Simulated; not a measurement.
# CdS2O2: what a guessed cell relaxes into

Aim: relax a trial structure of CdS2O2 and see where it ends, then test the end with a random kick.

Computed with an electronic-structure code (DFT PBE, scalar-relativistic, plane waves, PAW, unless a step's input says otherwise).

**1. The system as given**

The structure is orthorhombic, space group Fmmm (No. 69). Conventional cell: a = 5.876 Å, b = 5.890 Å, c = 10.896 Å, α = 90.00°, β = 90.00°, γ = 90.00°. Around Cd (site symmetry mmm) lie 8 S at 3.18 Å and 8 O at 3.43 Å. S (site symmetry mm2) is surrounded by 1 S at 2.41 Å and 4 O at 2.58 Å and 4 Cd at 3.18 Å. O (site symmetry 222) has 4 S at 2.58 Å and 4 O at 2.94 to 2.95 Å and 4 Cd at 3.43 Å as nearest neighbours.

Structure file:

```cif
data_structure
_symmetry_space_group_name_H-M 'P 1'
_symmetry_Int_Tables_number 1
_cell_length_a 6.1930
_cell_length_b 6.1895
_cell_length_c 4.1600
_cell_angle_alpha 70.415
_cell_angle_beta 70.324
_cell_angle_gamma 39.261
_cell_volume 94.28
loop_
_atom_site_label
_atom_site_type_symbol
_atom_site_fract_x
_atom_site_fract_y
_atom_site_fract_z
_atom_site_occupancy
Cd1 Cd 0.00000 0.00000 0.00000 1
S1 S 0.61054 0.61054 0.38946 1
S2 S 0.38946 0.38946 0.61054 1
O1 O 0.25000 0.25000 0.25000 1
O2 O 0.75000 0.75000 0.75000 1
```

A structure generator made this guess: species swapped into a database cell of SmAl2Zn2 (Fmmm, No. 69), with Cd on the Sm sites, O on the Al sites and S on the Zn sites. Its size is a rough estimate.

**2. A first look at the guess**

The input, input.yaml:

```yaml
crystal:
  lattice:
    - [0.0, 2.94523936, 5.44784938]
    - [2.93782776, 0.0, 5.44784938]
    - [2.93782776, 2.94523936, 0.0]
  atoms:
    - { symbol: Cd, position: [0.0, 0.0, 0.0] }
    - { symbol: S, position: [0.61054426, 0.61054426, 0.38945574] }
    - { symbol: S, position: [0.38945574, 0.38945574, 0.61054426] }
    - { symbol: O, position: [0.25, 0.25, 0.25] }
    - { symbol: O, position: [0.75, 0.75, 0.75] }
basis:
  ecutwfc: 420
kpoints:
  mp_grid: { grid: [4, 4, 4] }
hamiltonian:
  xc: pbe
scf:
  occupations: { method: gaussian, width: 0.1 }
  lower_state_search: "off"
output:
  forces: true
  stress: true
  eigenvalues: true
```

Command:

```
$ dft run input.yaml --threads 1 --pin off --max-ram 2560MiB --backend cpu --events-out ev --progress --plain --runs-dir out
```

Log, shortened:

```text
Warning: RAYON_NUM_THREADS=1 ignored (pool sized by the plan → 1); use --threads N
[...]
Pseudopotentials: kind: paw
Pseudopotential: Cd, paw, valence charge 20, recommended cutoff 420 eV (normal), Cd.paw
Pseudopotential: S, paw, valence charge 6, recommended cutoff 420 eV (normal), S.paw
Pseudopotential: O, paw, valence charge 6, recommended cutoff 420 eV (normal), O.paw
Functional definition: PBE
[...]
Crystal: 5 atoms, lattice volume = 94.276 Å³
Basis set: ecut = 420 eV, 1815 PW (Γ), exchange–correlation on 90×90×60 points (8 copies of the dense FFT grid, shifted against one another)
Bands: 27, of which v1, the nominal top of the filled ones, is band 22 counted from 1 (21 counted from 0)
Symmetry: 8 space group operations
[...]
SCF converged after 7 iterations
Free energy (F): -11183.524619 eV
[...]
E sigma→0 (E₀):  -11183.511811 eV
Entropy (-TS):   -0.025616 eV (-5.123 meV/atom)
Fermi energy:    5.336306 eV
[...]
--- Forces (eV/Å), atoms counted from 1 ---
  atom   1  Cd     0.00000000     0.00000000     0.00000000
  atom   2  S      0.00000000     0.00000000    -0.11803592
  atom   3  S     -0.00000000    -0.00000000     0.11803592
  atom   4  O     -0.00000000     0.00000000    -0.00000000
  atom   5  O      0.00000000    -0.00000000     0.00000000
[...]
--- Stress (GPa, compression-positive) ---
       -9.346645       0.000000       0.000000
        0.000000      -9.395075       0.000000
        0.000000       0.000000     -21.404835
  P = ⅓ Tr σ = -13.3822 GPa (-133.822 kbar)
--- Band table (eV; the first three rows and the last of 18) ---
[... band rows left out ...]
[...]
```

It took 6.2 s on 1 thread of Intel Xeon at 2.50GHz (Skylake/Cascade Lake), shared host; peak memory 0.4 GiB.

Read-out: pressure -13.4 GPa, largest force 0.12 eV/Å, gap on this mesh none (metal). A cheap, loose relaxation comes first.

**3. Spin check on a coarse mesh**

input.yaml: that of step 2 with these lines changed.

```diff
@@ -9,4 +9,4 @@
     - { symbol: S, position: [0.38945574, 0.38945574, 0.61054426] }
-    - { symbol: O, position: [0.25, 0.25, 0.25] }
-    - { symbol: O, position: [0.75, 0.75, 0.75] }
+    - { symbol: O, position: [0.25, 0.25, 0.25], spin: 1.0 }
+    - { symbol: O, position: [0.75, 0.75, 0.75], spin: 1.0 }
 basis:
@@ -24 +24,4 @@
   eigenvalues: true
+  populations: true
+magnetization:
+  spin_polarized: true
```

Command:

```
$ dft run input.yaml --threads 1 --pin off --max-ram 2560MiB --backend cpu --events-out ev --progress --plain --runs-dir out
```

Log, shortened:

```text
[...]
SCF converged after 29 iterations
Magnetization: 0.4967 μB (22.2484 up, 21.7516 down)
Absolute magnetization: 0.8436 μB (∫|ρ↑−ρ↓|, with the PAW one-centre terms)
Spin contamination: 0.0406 ħ² per cell (⟨S²⟩ above its minimum at these occupations)
[...]
        0.000000      -9.263742       0.000000
        0.000000       0.000000     -20.425635
  P = ⅓ Tr σ = -13.0125 GPa (-130.125 kbar)
--- Band table (eV; the first three rows and the last of 36) ---
[... band rows left out ...]
[...]
--- Löwdin populations: 5 sites ---
  site symbol       q [e]    m [muB]
     0     Cd     18.9402    -0.0365
     1      S      5.8905    -0.0696
     2      S      5.8905    -0.0696
     3      O      6.4975     0.3402
     4      O      6.4975     0.3402
  spilling = 0.006451 (of n_electrons = 44.000000)
```

Run time: 32 s. Hardware: 1 thread of Intel Xeon at 2.50GHz (Skylake/Cascade Lake), shared host; peak memory 0.44 GiB.

Per atom:

```csv
atom,moment in the atom's sphere (μB),Löwdin electrons
Cd1,-0.02,18.94
S2,-0.04,5.89
S3,-0.04,5.89
O4,0.32,6.50
O5,0.32,6.50
```

The Löwdin counts miss 0.28 of the 44 electrons, which the atomic orbitals do not span, so they are no charges.

The same cell is solved with trial moments on O. The largest site moment that stays is 0.32 μB and the cell's total 0.50 μB. 

(Part 1 of 4 ends here.)
